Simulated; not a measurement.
# AsH₃O+ (doublet): one geometry, many settings

Aim: run AsH₃O+ (doublet) at one geometry under a spread of methods and options, and see what each costs and gives.

Computed with an electronic-structure code, Gaussian basis. Level: the settings change from run to run.

16 further runs of the same task are left out: 5 for a known fault of the program, 4 that didn't finish, 7 set aside as unsound or not needed.

**1. The system**

The geometry is a PBE0/def2-TZVP stationary point (not a proven minimum) of the parent state, kept for this charge and spin. No spin-orbit coupling is included. The filled d shell of As may be among the frozen orbitals whatever the setting's name suggests; the logs give the count.

5 atoms, charge 1, spin multiplicity 2.

Atoms are counted from 1 here; the program's logs count them from 0.

Bond lengths: O1–As2 1.802 Å, O1–H3 0.960 Å, As2–H4 1.528 Å, As2–H5 1.528 Å. Angles: As2–O1–H3 107.7°, O1–As2–H4 95.9°, O1–As2–H5 95.9°, H4–As2–H5 91.3°.

As a file:

```csv
atom,x (Å),y (Å),z (Å)
O1,0.00000,0.16821,1.46623
As2,0.00000,-0.05273,-0.32193
H3,0.00000,-0.70344,1.86866
H4,1.09235,0.97636,-0.60664
H5,-1.09235,0.97636,-0.60664
```

**2. NEVPT4(SD)(13,7)/6-31G**

in.yaml

```yaml
crystal:
  periodic: [false, false, false]
  atoms:
    - {symbol: O, position_ang: [0.000000, 0.168214, 1.466234]}
    - {symbol: As, position_ang: [0.000000, -0.052729, -0.321929]}
    - {symbol: H, position_ang: [0.000000, -0.703437, 1.868656]}
    - {symbol: H, position_ang: [1.092352, 0.976364, -0.606637]}
    - {symbol: H, position_ang: [-1.092352, 0.976364, -0.606637]}
basis:
  gaussian: {orbitals: 6-31G, point_charges: [{charge: 1.00, position_ang: [5.115, -0.699, 0.146]}]}
total_charge: 1
magnetization: {spin_polarized: false, initial_magnetization: 1}
correlation: {method: fic_nevpt4_sd, electrons: outside_noble_gas, active_space: {window: {electrons: 13, orbitals: 7}}}
```

On the command line:

```
dft run in.yaml --threads 1 --pin off --events-out ev --progress --plain --max-ram 2393MiB
```

Standard output:

```text
Functional definition: HF
  name "HF"
  cite "Fock, Z. Phys. 61, 126 (1930) doi:10.1007/BF01340294"
  parent pbe
  exchange = exact_x
  correlation = 0
422 factors; integrals over basis functions are off by at most 3.1e-4 eV
mean field evaluation 1: about -62849.4413 eV, gradient 5.8e1 eV
mean field evaluation 2: about -62849.4695 eV, gradient 5.8e1 eV
mean field evaluation 4: about -62855.7415 eV, gradient 1.9e1 eV
mean field evaluation 8: about -62856.7039 eV, gradient 5.5e-1 eV
mean field evaluation 16: about -62853.3729 eV, gradient 2.5e1 eV
mean field evaluation 32: about -62856.1880 eV, gradient 3.5e0 eV
mean field -62856.70611267 eV, -2309.9413438348 hartree, gradient 1.9e-6 eV, S^2 0.750000; 2 other end points of the search recorded, 0 dependent functions left out
reference -62856.70611267 eV, -2309.9413438348 hartree; 22, 21 occupied and 22, 23 virtual orbitals, 422 factors
state -62856.70611267 eV, -2309.9413438348 hartree
state -62856.70611267 eV, -2309.9413438348 hartree; corrected -62862.06984346 eV, -2310.1384573057 hartree
Total energy: -62862.06984346 eV, -2310.1384573057 hartree
```

Run time: 4.5 s. Hardware: 1 thread of AMD EPYC, shared host.

From the report: 7 determinants; active occupations 2.00, 2.00, 2.00, 2.00, 2.00, 2.00, 1.00.

**3. MP2 on ROHF/6-31G**

Edit in.yaml of step 2 so:

```diff
@@ -9,5 +9,5 @@
 basis:
-  gaussian: {orbitals: 6-31G, point_charges: [{charge: 1.00, position_ang: [5.115, -0.699, 0.146]}]}
+  gaussian: {orbitals: 6-31G}
 total_charge: 1
 magnetization: {spin_polarized: false, initial_magnetization: 1}
-correlation: {method: fic_nevpt4_sd, electrons: outside_noble_gas, active_space: {window: {electrons: 13, orbitals: 7}}}
+correlation: {method: mp2, electrons: all}
```

Launched as before.

Standard output:

```text
Functional definition: HF
  name "HF"
  cite "Fock, Z. Phys. 61, 126 (1930) doi:10.1007/BF01340294"
  parent pbe
  exchange = exact_x
  correlation = 0
422 factors; integrals over basis functions are off by at most 3.1e-4 eV
mean field evaluation 1: about -62852.1932 eV, gradient 5.8e1 eV
mean field evaluation 2: about -62852.2210 eV, gradient 5.8e1 eV
mean field evaluation 4: about -62858.4800 eV, gradient 1.9e1 eV
mean field evaluation 8: about -62859.4478 eV, gradient 5.1e-1 eV
mean field evaluation 16: about -62856.3157 eV, gradient 2.5e1 eV
mean field evaluation 32: about -62852.1953 eV, gradient 5.8e1 eV
mean field -62859.44975750 eV, -2310.0421709227 hartree, gradient 1.1e-6 eV, S^2 0.750000; 2 other end points of the search recorded, 0 dependent functions left out
mean field evaluation 64: about -62859.5540 eV, gradient 4.3e-1 eV
reference -62859.44975750 eV, -2310.0421709227 hartree; 22, 21 occupied and 22, 23 virtual orbitals, 422 factors
second order -10.64230095 eV of doubles, -0.03305964 eV of singles
Total energy: -62870.12511809 eV, -2310.4344831883 hartree
```

Wall time 5.5 s (1 thread of AMD EPYC, shared host).

**4. CASSCF(7,7)/STO-3G**

Edit in.yaml of step 3 so:

```diff
@@ -9,5 +9,7 @@
 basis:
-  gaussian: {orbitals: 6-31G}
+  gaussian: {orbitals: STO-3G}
 total_charge: 1
 magnetization: {spin_polarized: false, initial_magnetization: 1}
-correlation: {method: mp2, electrons: all}
+correlation: {active_space: {window: {electrons: 7, orbitals: 7}, states: [{multiplicity: 2, weights: [1, 1]}], root: 1}}
+scf: {lower_state_search: off}
+output: {forces: true}
```

Same command.

Standard output, cut to the lines that bear on the results:

```text
Functional definition: HF
  name "HF"
  cite "Fock, Z. Phys. 61, 126 (1930) doi:10.1007/BF01340294"
  parent pbe
[...]
364 factors; integrals over basis functions are off by at most 5.0e-8 eV
[...]
mean field -62166.72561438 eV, -2284.5850282086 hartree, gradient 9.6e-7 eV, S^2 0.750000; 0 other end points of the search recorded, 0 dependent functions left out
reference -62166.72561438 eV, -2284.5850282086 hartree; 22, 21 occupied and 4, 5 virtual orbitals, 364 factors
state -62168.22218569 eV, -2284.6400261895 hartree
state -62168.08796377 eV, -2284.6350936252 hartree
[...]
Total energy: -62168.08796377 eV, -2284.6350936252 hartree
Atom 0 at     0.000000     0.168214     1.466234 Å, force    -0.000000     0.988029    -0.805665 eV/Å
Atom 1 at     0.000000    -0.052729    -0.321929 Å, force    -0.000000     3.443368    -0.314694 eV/Å
Atom 2 at     0.000000    -0.703437     1.868656 Å, force     0.000000    -2.075945     1.836593 eV/Å
Atom 3 at     1.092352     0.976364    -0.606637 Å, force     0.015112    -1.177726    -0.358117 eV/Å
Atom 4 at    -1.092352     0.976364    -0.606637 Å, force    -0.015112    -1.177726    -0.358117 eV/Å
Dipole moment:     0.000000    -0.250761    -0.069221 e Å
Checks for a lower state left out: stability, starts, cluster_reference, orbital_swaps, neighbouring_geometries, increment
```

It took 3.2 s on 1 thread of AMD EPYC, shared host.

From the report: 1,225 determinants; active occupations (of the averaged states) 1.97, 1.95, 1.50, 1.48, 0.05, 0.03, 0.02.

**5. BCCD on UHF/cc-pVDZ**

in.yaml

```yaml
crystal:
  periodic: [false, false, false]
  atoms:
    - {symbol: O, position_ang: [0.000000, 0.168214, 1.466234]}
    - {symbol: As, position_ang: [0.000000, -0.052729, -0.321929]}
    - {symbol: H, position_ang: [0.000000, -0.703437, 1.868656]}
    - {symbol: H, position_ang: [1.092352, 0.976364, -0.606637]}
    - {symbol: H, position_ang: [-1.092352, 0.976364, -0.606637]}
basis:
  gaussian: {orbitals: cc-pVDZ, point_charges: [{charge: 1.00, position_ang: [5.576, 0.882, -0.081]}]}
total_charge: 1
magnetization: {spin_polarized: true, initial_magnetization: 1}
correlation: {method: bccd, electrons: outside_noble_gas}
scf: {lower_state_search: full}
output: {forces: true}
```

The command is unchanged.

Standard output, cut to the lines that bear on the results:

```text
Functional definition: HF
  name "HF"
  cite "Fock, Z. Phys. 61, 126 (1930) doi:10.1007/BF01340294"
  parent pbe
[...]
586 factors; integrals over basis functions are off by at most 1.2e-3 eV
[...]
mean field -62867.40470281 eV, -2310.3345097709 hartree, gradient 2.0e-6 eV, S^2 0.777015; 7 other end points of the search recorded, 0 dependent functions left out
determinant -62867.40470281 eV, -2310.3345097709 hartree, with singles and doubles -62875.92149124 eV, -2310.6474959726 hartree
determinant -62866.83893934 eV, -2310.3137183467 hartree, with singles and doubles -62874.86611958 eV, -2310.6087117797 hartree
determinant -62866.82465205 eV, -2310.3131932984 hartree, with singles and doubles -62875.05459552 eV, -2310.6156381427 hartree
determinant -62866.76024465 eV, -2310.3108263705 hartree, with singles and doubles -62875.04997484 eV, -2310.6154683356 hartree
15 core orbitals not correlated: weight in the atoms' cores, before any rotation towards them, 0.999 or more for the frozen orbitals, at most 0.001 for the correlated occupied ones
reference -62867.40470281 eV, -2310.3345097709 hartree; 7, 6 occupied and 34, 35 virtual orbitals, 586 factors
second order -7.82653982 eV of doubles, -0.00000000 eV of singles
cycle   1  -8.48705163 eV  change    3.0e-2 eV  update   1.1e-2
[...]
cycle  17  -8.49118466 eV  change   -2.7e-8 eV  update   6.1e-7
[...]
Total energy: -62875.89588747 eV, -2310.6465550516 hartree
Atom 0 at     0.000000     0.168214     1.466234 Å, force     0.218354    -0.688513    -1.687788 eV/Å
Atom 1 at     0.000000    -0.052729    -0.321929 Å, force    -0.414576     2.930153     1.479907 eV/Å
Atom 2 at     0.000000    -0.703437     1.868656 Å, force    -0.146124    -0.631778     1.163911 eV/Å
Atom 3 at     1.092352     0.976364    -0.606637 Å, force     0.467427    -0.831814    -0.457603 eV/Å
Atom 4 at    -1.092352     0.976364    -0.606637 Å, force    -0.529578    -0.855458    -0.519557 eV/Å
Dipole moment:    -0.111763    -0.292903    -0.251771 e Å
```

Wall time 33 s (1 thread of AMD EPYC, shared host).

From the report: ⟨S²⟩ of the determinant 0.777 (pure doublet: 0.75); correlation -8.4912 eV; largest double amplitude 0.04.

**6. The runs in one table**

```csv
level,correlated,functions,energy (eV),time
"NEVPT4(SD)(13,7)/6-31G (beside a point charge)",outside noble gas,44,-62862.0698,4.5 s
MP2 on ROHF/6-31G,all,44,-62870.1251,5.5 s
"CASSCF(7,7)/STO-3G (excited root 1 of an average)",,26,-62168.0880,3.2 s
BCCD on UHF/cc-pVDZ (beside a point charge),outside noble gas,56,-62875.8959,33 s
```

**7. Summary of results**

| quantity | value |
| --- | --- |
| runs | 4 |
| quickest | CASSCF(7,7)/STO-3G (excited root 1 of an average), 3.2 s |
| slowest | BCCD on UHF/cc-pVDZ (beside a point charge), 33 s |

Total energies in different bases, with other cores or another treatment of relativity can't be set against each other. BCCD on UHF/cc-pVDZ (beside a point charge) took 10 times as long as CASSCF(7,7)/STO-3G (excited root 1 of an average); the jobs differ in more than the method.
